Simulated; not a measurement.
# Bi2Te3 (101): surface energy and levels, part 2 of 3

The task, for Bi2Te3: cut the (101) surface, relax it and get its surface energy and levels.

DFT PBEsol, scalar-relativistic, plane waves, PAW.

## Step 4: Variant: mp_grid.shift [0.5, 0.5, 0.0]

Contents of input.yaml:

```yaml
crystal:
  lattice:
    - [4.3808388087, 0.0, 0.0]
    - [-2.1904194044, 10.1865714825, 0.0]
    - [0.0, 0.0, 25.5031180463]
  atoms:
    - { symbol: Te, position: [0.5231189703, 0.0462379405, 0.2940816878] }
    - { symbol: Te, position: [0.212964574, 0.4259291479, 0.3250811515] }
    - { symbol: Bi, position: [0.9326249399, 0.8652498797, 0.3531006747] }
    - { symbol: Bi, position: [0.6367319709, 0.2734639418, 0.3826747303] }
    - { symbol: Te, position: [0.3563923368, 0.7127846737, 0.4106942535] }
    - { symbol: Te, position: [0.0462379405, 0.092475881, 0.4416937172] }
    - { symbol: Te, position: [0.7360835442, 0.4721670884, 0.4726931809] }
    - { symbol: Bi, position: [0.4557439101, 0.9114878203, 0.5007127041] }
    - { symbol: Bi, position: [0.1598509412, 0.3197018824, 0.5302867596] }
    - { symbol: Te, position: [0.8795113071, 0.7590226142, 0.5583062828] }
    - { symbol: Te, position: [0.5693569108, 0.1387138216, 0.5893057465] }
    - { symbol: Te, position: [0.2592025145, 0.5184050289, 0.6203052102] }
    - { symbol: Bi, position: [0.9788628804, 0.9577257608, 0.6483247334] }
    - { symbol: Bi, position: [0.6829699114, 0.3659398229, 0.677898789] }
    - { symbol: Te, position: [0.4026302774, 0.8052605547, 0.7059183122] }
basis:
  ecutwfc: 420
kpoints:
  mp_grid: { grid: [8, 4, 1], shift: [0.5, 0.5, 0.0] }
hamiltonian:
  xc: pbesol
scf:
  occupations: { method: gaussian, width: 0.05 }
output:
  forces: true
  eigenvalues: true
  stress: true
efield:
  axis: 3
  dipole_correction: true
  ramp_width: 0.04
```

The run is started by

```console
> dft run input.yaml --threads 2 --pin off --max-ram 5120MiB --backend cpu --events-out ev --progress --plain --runs-dir out
```

The log of the run:

```text
Warning: crystal.symmetry: narrowed to the stabiliser of the k-point mesh — unitary ops 2 → 1; excluded 1 operation that carries a point of the 8×4×1 mesh (shift [0.5, 0.5, 0]) off the mesh (the run samples exactly the mesh kpoints.mp_grid names, as under crystal.symmetry.detect: false, and its converged state has the mesh's symmetry, not the crystal's; ε∞, the Born charges and the force constants of a linear response (`dielectric:` by the response, `phonons.method: dfpt`) are averaged over those of the crystal's operations that the state keeps within a tolerance, where `mesh_tensors`, `unaveraged_element` or `gamma_mean_max_change_ev_ang2` stands beside them; a row that `dielectric.field_direction` solves alone is averaged likewise, with nothing beside; a Γ-centred mesh of equal divisions is mapped onto itself by every operation and keeps the whole group, as does a half-shifted one under kpoints.further_shifts: images)
Warning: RAYON_NUM_THREADS=2 ignored (pool sized by the plan → 2); use --threads N
Engine: dft, x86_64-unknown-linux-gnu
Pseudopotentials: kind: paw
Pseudopotential: Te, paw, valence charge 16, recommended cutoff 420 eV (normal), Te.paw
Pseudopotential: Bi, paw, valence charge 15, recommended cutoff 420 eV (normal), Bi.paw
Functional definition: PBEsol
  exchange = pbesol_x
  correlation = pbesol_c
Crystal: 15 atoms, lattice volume = 1138.095 Å³
Basis set: ecut = 420 eV, 22257 PW (Γ), exchange–correlation on 60×144×360 points (8 copies of the dense FFT grid, shifted against one another)
Bands: 141, of which v1, the nominal top of the filled ones, is band 117 counted from 1 (116 counted from 0)
Symmetry: 1 space group operations
k-points: 16 of 32 (time reversal used)
Non-local potential: Te, projectors of the file, l = 0: 2, l = 1: 2, l = 2: 2, l = 3: 2
Non-local potential: Bi, projectors of the file, l = 0: 2, l = 1: 2, l = 2: 2, l = 3: 2
PAW form: soft (Blöchl's): semilocal exchange-correlation on the pseudo side does not see the compensation charge
PAW frozen core: Te, regenerated for the run's functional, and the local potential with it (the file was generated under x = pbe(κ = 0.804, μ = 0.2195149727645171), c = pbe(β = 0.06672455060314922))
PAW frozen core: Bi, regenerated for the run's functional, and the local potential with it (the file was generated under x = pbe(κ = 0.804, μ = 0.2195149727645171), c = pbe(β = 0.06672455060314922))
PAW one-centre angular grid: Te, 590 points (default); XC on 64 Gauss nodes
PAW one-centre angular grid: Bi, 590 points (default); XC on 64 Gauss nodes
Initial density: superposition of atomic densities (neutral atoms: chi_scale 0, normalization atom), corrected by the library's trained network
Initial wavefunctions: pseudopotential atomic-orbital guess
Functional: x = pbesol(κ = 0.804, μ = 0.12345679012345678), c = pbesol(β = 0.046)
SCF iter   1: F=—  HF=-135565.391487 eV  |F-HF|=—  |Δ(HF+E_count)|=         —  Δρ=2.10e-3  dr2=3.03e-1  ethr=1.77e-3  p=0.190 e·Å  D=3.01e-2 V/Å  ΔV_dip=-0.77 eV  dr2_dipole=6.56e-2  V_vac-E_F(+/−)=4.57/5.34 eV  ⟨swp⟩=7.6  Hψ=9740  notcnv=0  defer=96
efield: sawtooth ramp at fractional position 0.9800 (placed from the atoms, in the widest stretch of the axis that holds none; the zero of the levels goes with the place), width 0.0400; the density the first Hamiltonian is built on has a dipole p = 0.190 e·Å; the dipole correction subtracts the counter field D = 3.01e-2 V/Å, which shifts the + side's vacuum level by -0.77 eV against the − side's; the planar-averaged density in the ramp window peaks in size at 7.0e-6 e/Å³
preconditioner: auto → LDOS  [insulator: Δε(μ)=0.109 eV  Ē_g=8.032 eV  σ=0.050 eV  W_gap=0.88  n_scr=178 (ndim 8)  ℏωp=10.1 eV  f_vac=0.511  D(μ)=1.38/eV (n_scr^D=2)  ε∞_Penn≈2.6  β→1.0]
SCF iter   2: F=—  HF=-135565.375899 eV  |F-HF|=—  |Δ(HF+E_count)|=   1.56e-2  Δρ=1.29e-3  dr2=1.41e-1  ethr=1.29e-4  p=0.207 e·Å  D=3.29e-2 V/Å  ΔV_dip=-0.84 eV  dr2_dipole=2.85e-2  V_vac-E_F(+/−)=4.53/5.37 eV  ⟨swp⟩=3.0  Hψ=3314  notcnv=0  defer=243
SCF iter   3: F=—  HF=-135565.360807 eV  |F-HF|=—  |Δ(HF+E_count)|=   1.51e-2  Δρ=3.26e-4  dr2=6.38e-3  ethr=6.05e-5  p=0.201 e·Å  D=3.19e-2 V/Å  ΔV_dip=-0.81 eV  dr2_dipole=6.48e-6  V_vac-E_F(+/−)=4.52/5.33 eV  ⟨swp⟩=2.0  Hψ=2586  notcnv=0  defer=243
SCF iter   4: F=—  HF=-135565.360598 eV  |F-HF|=—  |Δ(HF+E_count)|=   2.09e-4  Δρ=1.68e-4  dr2=3.02e-3  ethr=2.72e-6  p=0.199 e·Å  D=3.17e-2 V/Å  ΔV_dip=-0.81 eV  dr2_dipole=5.11e-4  V_vac-E_F(+/−)=4.53/5.34 eV  ⟨swp⟩=2.0  Hψ=2601  notcnv=0  defer=243
SCF iter   5: F=—  HF=-135565.360322 eV  |F-HF|=—  |Δ(HF+E_count)|=   2.75e-4  Δρ=5.01e-5  dr2=8.90e-5  ethr=1.29e-6  p=0.201 e·Å  D=3.19e-2 V/Å  ΔV_dip=-0.81 eV  dr2_dipole=3.22e-6  V_vac-E_F(+/−)=4.52/5.34 eV  ⟨swp⟩=2.0  Hψ=2374  notcnv=0  defer=243
SCF iter   6: F=—  HF=-135565.360363 eV  |F-HF|=—  |Δ(HF+E_count)|=   4.10e-5  Δρ=2.34e-5  dr2=3.26e-5  ethr=3.80e-8  p=0.201 e·Å  D=3.20e-2 V/Å  ΔV_dip=-0.81 eV  dr2_dipole=1.36e-6  V_vac-E_F(+/−)=4.52/5.33 eV  ⟨swp⟩=2.1  Hψ=2984  notcnv=0  defer=243
SCF iter   7: F=—  HF=-135565.360363 eV  |F-HF|=—  |Δ(HF+E_count)|=   5.22e-7  Δρ=9.38e-6  dr2=2.22e-6  ethr=1.39e-8  p=0.201 e·Å  D=3.20e-2 V/Å  ΔV_dip=-0.82 eV  dr2_dipole=2.37e-8  V_vac-E_F(+/−)=4.52/5.33 eV  ⟨swp⟩=2.0  Hψ=2384  notcnv=0  defer=243
SCF iter   8: F=—  HF=-135565.360364 eV  |F-HF|=—  |Δ(HF+E_count)|=   9.32e-7  Δρ=4.21e-6  dr2=5.94e-7  ethr=9.50e-10  p=0.201 e·Å  D=3.20e-2 V/Å  ΔV_dip=-0.82 eV  dr2_dipole=3.12e-8  V_vac-E_F(+/−)=4.52/5.33 eV  ⟨swp⟩=2.0  Hψ=3886  notcnv=0  defer=243
SCF iter   9: F=-135565.360364 eV  HF=-135565.360364 eV  |F-HF|=3.06e-9  |Δ(HF+E_count)|=   1.89e-7  Δρ=1.60e-6  dr2=8.94e-8  ethr=4.27e-11  p=0.201 e·Å  D=3.20e-2 V/Å  ΔV_dip=-0.82 eV  dr2_dipole=1.02e-8  V_vac-E_F(+/−)=4.52/5.33 eV  ⟨swp⟩=16.5  Hψ=13256  notcnv=0
SCF 1 converged in 9 iterations: F = -135565.360364 eV  dr2 = 8.94e-8
SCF converged after 9 iterations
Free energy (F): -135565.360364 eV
Harris-Foulkes:  -135565.360364 eV  (|F-HF|=3.06e-9)
Internal energy: -135565.356221 eV  (E = F + TS)
E sigma→0 (E₀):  -135565.358292 eV
Entropy (-TS):   -0.004143 eV (-0.276 meV/atom)
Fermi energy:    1.343160 eV
Dipole field:    D = 0.032023 V/Å  (p = 0.201407 e·Å, saw-weighted, corrected)
Work function:   Φ+ = 4.5185 eV   Φ− = 5.3352 eV
Levels:          The Fermi level and band energies are counted from a zero that moves with the ramp; work functions are not
--- Per-component energies (eV) ---
  E_band       = -4794.360623
  E_kinetic    = 3429.524000
  E_local      = -167350.728096  (includes V_loc(G=0)·N_el)
  E_nonlocal   = 605.476423
  E_hartree    = 82730.241705
  E_xc         = -2006.414339
  E_vxc        = -1794.071956  (∫ρ·V_xc dr)
  E_paw        = -104317.744658  (= ΣΔE_a)
  E_vpaw       = -5144.975499  (= ΣTr[D̂ρ^β])
  E_aug_tail   = -0.004522  (compensation charges beyond the density's cutoff)
  E_efield     = 0.003225  (sawtooth field / dipole correction)
  E_vefield    = -0.062354  (∫n·V_field dr)
  E_ewald      = 51340.378192
  E_core_change = 3.911850  (= ΣΔE_core)
  E_smearing   = -0.004143  (= −TS)
  E_closure    = 0.000000  (closes the sum)
  Σ components = -135565.360364   (vs F -135565.360364, Δ=0.00e0)
--- Forces (eV/Å), atoms counted from 1 ---
  atom   1  Te     0.00061663    -0.29192654     0.88477794
  atom   2  Te    -0.00055303    -0.16376343     0.49490106
  atom   3  Bi    -0.00005508     1.43674447    -0.53843657
  atom   4  Bi     0.00021838     0.13971755    -1.25748826
  atom   5  Te    -0.00030015    -0.48227570     0.51168223
  atom   6  Te    -0.00013861    -0.66523151    -0.01031252
  atom   7  Te     0.00022768     0.07580800     0.37161316
  atom   8  Bi    -0.00042139    -0.03311288    -0.44022936
  atom   9  Bi    -0.00036038     0.04781575    -0.36952161
  atom  10  Te     0.00080156     0.05461648     0.38910888
  atom  11  Te     0.00040900     0.53899377     0.34408378
  atom  12  Te     0.00047292    -0.14069978     0.73972109
  atom  13  Bi    -0.00032438    -1.12446775     0.47499090
  atom  14  Bi     0.00066073     0.09276114    -1.18044195
  atom  15  Te    -0.00125321     0.51502851    -0.41441018
  max |Σ_I F_I| component: 3.86e-5 eV/Å
--- Stress (GPa, compression-positive) ---
       -0.686317      -0.001019      -0.000282
       -0.001019      -1.283384      -0.241605
       -0.000282      -0.241605      -0.687134
  P = ⅓ Tr σ = -0.8856 GPa (-8.856 kbar)
--- Band table (eV; the first three rows and the last of 16) ---
  k-point 0: bands = ["-36.1198", "-36.1197", "-36.0690", "-36.0625", "-36.0504", "-35.4868", "-35.4623", "-35.4482", "-35.4470", "-35.4322", "-35.4278", "-35.3923", "-35.3879", "-35.3737", "-35.3680", "-35.3442", "-35.3421", "-35.3264", "-35.3231", "-35.3171", "-35.3159", "-35.3090", "-35.2954", "-35.2450", "-35.2398", "-35.1293", "-35.0986", "-35.0973", "-35.0158", "-35.0107", "-34.6429", "-34.6394", "-34.6352", "-34.6315", "-34.5675", "-34.5585", "-34.5438", "-34.5396", "-34.5322", "-34.5096", "-34.4259", "-34.4109", "-34.4097", "-34.3729", "-34.3714", "-22.1247", "-22.1226", "-22.0717", "-22.0621", "-22.0505", "-21.7787", "-21.7509", "-21.7504", "-21.7468", "-21.7395", "-21.7070", "-21.7004", "-21.6629", "-21.6566", "-21.6503", "-21.6489", "-21.6315", "-21.6315", "-21.6200", "-21.6139", "-21.6030", "-21.5663", "-21.5653", "-21.5000", "-21.4956", "-21.4749", "-21.4632", "-21.4548", "-21.4520", "-21.4520", "-11.8560", "-11.3157", "-11.0687", "-10.7116", "-10.2667", "-10.2080", "-9.8993", "-9.3958", "-9.0164", "-8.7354", "-8.1738", "-8.0280", "-7.6177", "-7.4336", "-6.9534", "-3.5096", "-2.3683", "-2.2937", "-2.0557", "-1.9093", "-1.8257", "-1.5801", "-1.4069", "-1.3063", "-1.1364", "-1.0393", "-0.9096", "-0.7633", "-0.5187", "-0.3489", "-0.2770", "-0.1615", "-0.0223", "0.0409", "0.1825", "0.4369", "0.5374", "0.6945", "0.7617", "0.9584", "1.1310", "1.2239", "1.4389", "1.6390", "2.3324", "2.3536", "2.5030", "2.6261", "2.7452", "2.8224", "2.9734", "3.4165", "3.5000", "3.5903", "3.8408", "3.9801", "4.2345", "4.3626", "4.6254", "4.9353", "5.0982", "5.3030", "5.6842", "6.0106", "6.1899", "6.3414"]
  k-point 1: bands = ["-36.1198", "-36.1197", "-36.0690", "-36.0625", "-36.0504", "-35.4868", "-35.4623", "-35.4482", "-35.4470", "-35.4322", "-35.4278", "-35.3923", "-35.3879", "-35.3737", "-35.3680", "-35.3442", "-35.3421", "-35.3264", "-35.3231", "-35.3171", "-35.3159", "-35.3090", "-35.2954", "-35.2450", "-35.2398", "-35.1293", "-35.0986", "-35.0974", "-35.0158", "-35.0107", "-34.6429", "-34.6394", "-34.6352", "-34.6315", "-34.5675", "-34.5585", "-34.5438", "-34.5396", "-34.5322", "-34.5096", "-34.4259", "-34.4109", "-34.4097", "-34.3729", "-34.3714", "-22.1247", "-22.1226", "-22.0717", "-22.0621", "-22.0505", "-21.7787", "-21.7509", "-21.7504", "-21.7468", "-21.7395", "-21.7070", "-21.7004", "-21.6629", "-21.6566", "-21.6503", "-21.6489", "-21.6315", "-21.6315", "-21.6200", "-21.6139", "-21.6030", "-21.5663", "-21.5653", "-21.5000", "-21.4956", "-21.4749", "-21.4632", "-21.4548", "-21.4520", "-21.4520", "-11.7614", "-11.4616", "-11.0444", "-10.8377", "-10.2449", "-10.2000", "-9.6444", "-9.3476", "-8.9307", "-8.7683", "-8.3943", "-8.1063", "-7.8272", "-7.3771", "-6.7211", "-3.3355", "-2.8047", "-2.3861", "-2.0177", "-1.9032", "-1.6500", "-1.4547", "-1.3855", "-1.3296", "-1.2221", "-0.9398", "-0.7366", "-0.6650", "-0.5290", "-0.4392", "-0.2458", "-0.1286", "-0.0165", "0.0170", "0.1870", "0.3021", "0.4560", "0.5734", "0.8227", "0.8433", "1.1141", "1.3056", "1.4927", "1.6795", "2.1310", "2.3989", "2.4992", "2.5934", "2.9163", "2.9513", "3.1014", "3.3262", "3.4780", "3.6159", "3.8854", "3.9420", "4.0575", "4.2895", "4.4177", "4.8744", "5.4365", "5.4762", "5.8164", "5.9445", "6.2814", "6.4019"]
  k-point 2: bands = ["-36.1198", "-36.1197", "-36.0690", "-36.0625", "-36.0504", "-35.4868", "-35.4623", "-35.4482", "-35.4470", "-35.4322", "-35.4278", "-35.3923", "-35.3879", "-35.3737", "-35.3680", "-35.3442", "-35.3421", "-35.3264", "-35.3231", "-35.3171", "-35.3159", "-35.3090", "-35.2954", "-35.2450", "-35.2398", "-35.1293", "-35.0986", "-35.0973", "-35.0158", "-35.0107", "-34.6429", "-34.6394", "-34.6352", "-34.6315", "-34.5675", "-34.5585", "-34.5438", "-34.5396", "-34.5322", "-34.5096", "-34.4259", "-34.4109", "-34.4097", "-34.3729", "-34.3714", "-22.1247", "-22.1226", "-22.0717", "-22.0621", "-22.0505", "-21.7787", "-21.7509", "-21.7504", "-21.7468", "-21.7395", "-21.7070", "-21.7004", "-21.6629", "-21.6566", "-21.6503", "-21.6489", "-21.6315", "-21.6315", "-21.6200", "-21.6139", "-21.6030", "-21.5663", "-21.5653", "-21.5000", "-21.4956", "-21.4749", "-21.4632", "-21.4548", "-21.4520", "-21.4520", "-11.7865", "-11.4238", "-11.0605", "-10.8058", "-10.2531", "-10.1967", "-9.7030", "-9.3513", "-8.9544", "-8.7595", "-8.3384", "-8.0952", "-7.7958", "-7.3870", "-6.7587", "-3.3832", "-2.7147", "-2.3738", "-1.9932", "-1.9467", "-1.6893", "-1.4369", "-1.3998", "-1.3182", "-1.1919", "-0.9426", "-0.8228", "-0.7012", "-0.5276", "-0.4145", "-0.2193", "-0.1429", "-0.0122", "0.0123", "0.1756", "0.3430", "0.4860", "0.5829", "0.8139", "0.8558", "1.1171", "1.2775", "1.4972", "1.6710", "2.1896", "2.3926", "2.4955", "2.6007", "2.8213", "2.9211", "3.1006", "3.3895", "3.4745", "3.6121", "3.8900", "3.9579", "4.0488", "4.2930", "4.4575", "4.8942", "5.3866", "5.4430", "5.8169", "5.9179", "6.2515", "6.3784"]
  k-point 15: bands = ["-36.1200", "-36.1188", "-36.0692", "-36.0625", "-36.0502", "-35.4866", "-35.4623", "-35.4484", "-35.4468", "-35.4322", "-35.4281", "-35.3925", "-35.3871", "-35.3740", "-35.3672", "-35.3445", "-35.3414", "-35.3262", "-35.3231", "-35.3173", "-35.3155", "-35.3090", "-35.2957", "-35.2453", "-35.2389", "-35.1290", "-35.0986", "-35.0976", "-35.0161", "-35.0098", "-34.6432", "-34.6385", "-34.6354", "-34.6306", "-34.5677", "-34.5585", "-34.5440", "-34.5394", "-34.5322", "-34.5094", "-34.4256", "-34.4111", "-34.4097", "-34.3731", "-34.3707", "-22.1319", "-22.1116", "-22.0752", "-22.0608", "-22.0485", "-21.7729", "-21.7584", "-21.7520", "-21.7503", "-21.7304", "-21.7171", "-21.6901", "-21.6556", "-21.6543", "-21.6524", "-21.6493", "-21.6349", "-21.6309", "-21.6284", "-21.6049", "-21.5977", "-21.5694", "-21.5649", "-21.5094", "-21.4866", "-21.4725", "-21.4685", "-21.4552", "-21.4516", "-21.4462", "-10.7788", "-10.3623", "-10.1739", "-10.0347", "-9.9528", "-9.7406", "-9.5371", "-9.1822", "-9.0898", "-9.0235", "-8.7224", "-8.6195", "-8.4599", "-8.3453", "-8.0188", "-3.6344", "-3.5119", "-2.8834", "-2.7162", "-2.5159", "-2.4762", "-2.4198", "-2.1520", "-2.0701", "-1.8485", "-1.7232", "-1.6408", "-1.5123", "-1.3193", "-1.2369", "-1.0904", "-0.8457", "-0.6053", "-0.3235", "-0.1779", "0.2208", "0.3245", "0.5458", "0.6078", "0.7341", "0.8926", "0.9815", "1.6938", "1.9380", "2.0820", "2.4673", "2.7640", "2.8819", "3.0420", "3.4513", "3.6038", "3.7568", "4.0660", "4.1369", "4.3472", "4.4637", "4.7924", "4.8681", "5.0371", "5.0824", "5.3965", "5.6565", "6.1021", "6.3114", "6.4391", "6.8227"]
```

Wall time 1.7 min (2 threads of Intel Xeon Platinum 8375C at 2.90GHz (Ice Lake), shared host); peak memory 3 GiB.

```
    run     ending  energy change  gap (eV)  force (eV/Å)  cycles     time
 step 3  converged              0      0.03          1.56      10  2.6 min
variant  converged  -0.7 meV/atom      0.08          1.53       9  1.7 min
```

Changing the k-point mesh moves the energy by -0.7 meV/atom, and the gap on the mesh goes from 0.03 to 0.08 eV and the largest force goes from 1.56 to 1.53 eV/Å. The energy is not variational in the mesh, so the sign tells nothing. A gap read on a mesh depends on which points the mesh holds, and a coarse mesh shifts the density too.

(Continued in part 3 of 3.)
